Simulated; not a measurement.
Molecular dynamics of RbLaS2

The input (input.yaml):

```yaml
crystal:
  lattice:
    - [-4.296, -2.480297, 7.643333]
    - [4.296, -2.480297, 7.643333]
    - [0.0, 4.960594, 7.643333]
  atoms:
    - { symbol: Rb, position: [0.0, 0.0, 0.0] }
    - { symbol: La, position: [0.5, 0.5, 0.5] }
    - { symbol: S, position: [0.2337, 0.2337, 0.2337] }
    - { symbol: S, position: [0.7663, 0.7663, 0.7663] }
    - { symbol: Rb, position: [0.5, 0.5, 0.0] }
    - { symbol: La, position: [0.0, 0.0, 0.5] }
    - { symbol: S, position: [0.7337, 0.7337, 0.2337] }
    - { symbol: S, position: [0.2663, 0.2663, 0.7663] }
    - { symbol: Rb, position: [0.5, 0.0, 0.5] }
    - { symbol: La, position: [0.0, 0.5, 0.0] }
    - { symbol: S, position: [0.7337, 0.2337, 0.7337] }
    - { symbol: S, position: [0.2663, 0.7663, 0.2663] }
    - { symbol: Rb, position: [0.0, 0.5, 0.5] }
    - { symbol: La, position: [0.5, 0.0, 0.0] }
    - { symbol: S, position: [0.2337, 0.7337, 0.7337] }
    - { symbol: S, position: [0.7663, 0.2663, 0.2663] }
basis:
  ecutwfc: 420.0
kpoints:
  mp_grid: { grid: [1, 1, 1] }
hamiltonian:
  xc: pbesol
scf:
  occupations: { method: fermi_dirac, width: 0.05 }
  lower_state_search: "off"
md:
  timestep: 3.0
  n_steps: 340
  ensemble: nvt_nose_hoover
  temperature: 1500.0
  initial_velocities: maxwell_boltzmann
  seed: 326893
  nose_hoover: { tau: 50.0, chain_length: 3 }
```

Command:

```bash
$ dft run input.yaml --threads 1 --pin off --max-ram 3072MiB --backend cpu --events-out ev --progress --plain --runs-dir out
```

It starts from an unrelaxed structure (largest force component 0.35 eV/Å).

Output, in part (step lines):

```
md step     0: t =     0.00 fs  T =  1500.0 K  F+E_penalty+E_count = -44620.95951612 eV  E_kin = 2.908350 eV  conserved = -44618.05116614 eV  (8 SCF iters)
md step     1: t =     3.00 fs  T =  1485.7 K  F+E_penalty+E_count = -44620.93155422 eV  E_kin = 2.880591 eV  conserved = -44618.05098809 eV  (8 SCF iters)
md step     2: t =     6.00 fs  T =  1456.1 K  F+E_penalty+E_count = -44620.87387825 eV  E_kin = 2.823312 eV  conserved = -44618.05083670 eV  (8 SCF iters)
md step     3: t =     9.00 fs  T =  1412.8 K  F+E_penalty+E_count = -44620.78879240 eV  E_kin = 2.739207 eV  conserved = -44618.05070673 eV  (8 SCF iters)
md step     4: t =    12.00 fs  T =  1357.0 K  F+E_penalty+E_count = -44620.67850038 eV  E_kin = 2.631018 eV  conserved = -44618.05058011 eV  (8 SCF iters)
md step     5: t =    15.00 fs  T =  1290.3 K  F+E_penalty+E_count = -44620.54532424 eV  E_kin = 2.501693 eV  conserved = -44618.05043190 eV  (4 SCF iters)
md step     6: t =    18.00 fs  T =  1214.4 K  F+E_penalty+E_count = -44620.39202284 eV  E_kin = 2.354630 eV  conserved = -44618.05023500 eV  (3 SCF iters)
md step     7: t =    21.00 fs  T =  1131.5 K  F+E_penalty+E_count = -44620.22212447 eV  E_kin = 2.193935 eV  conserved = -44618.04996873 eV  (4 SCF iters)
[... lines left out ...]
md step   340: t =  1020.00 fs  T =  1645.6 K  F+E_penalty+E_count = -44618.90777682 eV  E_kin = 3.190657 eV  conserved = -44618.04894656 eV  (8 SCF iters)
```

The steps, from the saved trajectory:

| time (fs) | T (K) | potential energy less start (eV) | conserved less start (meV/atom) |
| --- | --- | --- | --- |
| 0.0 | 1500 | 0.000 | 0.00 |
| 33.0 | 788 | 1.476 | 0.18 |
| 66.0 | 875 | 1.885 | 0.13 |
| 99.0 | 1229 | 1.858 | 0.19 |
| 132.0 | 962 | 2.920 | 0.22 |
| 165.0 | 1377 | 2.853 | 0.16 |
| 198.0 | 1587 | 3.268 | 0.31 |
| 231.0 | 1004 | 4.827 | 0.58 |
| 264.0 | 2512 | 2.773 | 0.33 |
| 297.0 | 2210 | 2.218 | 0.22 |
| 330.0 | 1374 | 2.732 | 0.21 |
| 363.0 | 1285 | 2.640 | 0.23 |
| 396.0 | 1365 | 2.575 | 0.32 |
| 429.0 | 2032 | 1.561 | 0.15 |
| 462.0 | 1427 | 2.239 | 0.19 |
| 495.0 | 857 | 2.898 | 0.31 |
| 528.0 | 1406 | 1.979 | 0.10 |
| 561.0 | 1353 | 2.898 | 0.41 |
| 594.0 | 1579 | 3.589 | 0.42 |
| 627.0 | 1947 | 3.295 | 0.52 |
| 660.0 | 1917 | 2.667 | 0.31 |
| 693.0 | 1475 | 2.802 | 0.10 |
| 726.0 | 1143 | 3.285 | 0.32 |
| 759.0 | 1561 | 2.761 | 0.40 |
| 792.0 | 1794 | 2.505 | 0.40 |
| 825.0 | 1504 | 2.597 | 0.27 |
| 858.0 | 1089 | 2.532 | 0.33 |
| 891.0 | 945 | 2.230 | 0.20 |
| 924.0 | 1163 | 1.934 | 0.15 |
| 957.0 | 1375 | 2.083 | 0.29 |
| 990.0 | 1381 | 2.429 | 0.40 |

All steps were run. The conserved energy stayed within 0.61 meV per atom of its start (net change 0.14 meV per atom), so the integration is sound. A run of 1 ps of so small a system gives no equilibrium averages. Limits of this set-up: coarse k mesh.

Mean squared displacements from the first frame to the last, about the centre of mass: Rb 0.16 Å², La 0.04 Å², S 0.19 Å².

Last frame:

```xyz
16
Lattice="-4.2960 -2.4803 7.6433 4.2960 -2.4803 7.6433 0.0000 4.9606 7.6433" Properties=species:S:1:pos:R:3
Rb -0.212 0.522 0.000
La -0.057 -0.226 11.492
S 0.205 0.124 5.187
S 0.126 -0.212 17.532
Rb -0.139 -2.498 7.947
La 0.017 2.446 3.990
S 0.404 -2.523 12.974
S 0.390 3.232 9.479
Rb -2.446 1.163 7.818
La 2.261 -1.220 3.749
S -1.956 1.405 12.893
S 1.844 -1.217 9.747
Rb 2.028 0.985 7.728
La -1.968 -1.270 3.642
S 2.132 1.335 12.909
S -2.193 -1.426 9.745
```

Time of the run: 17 min on 1 thread of Arm Neoverse V1 (shared host), peak memory 0.57 GiB.
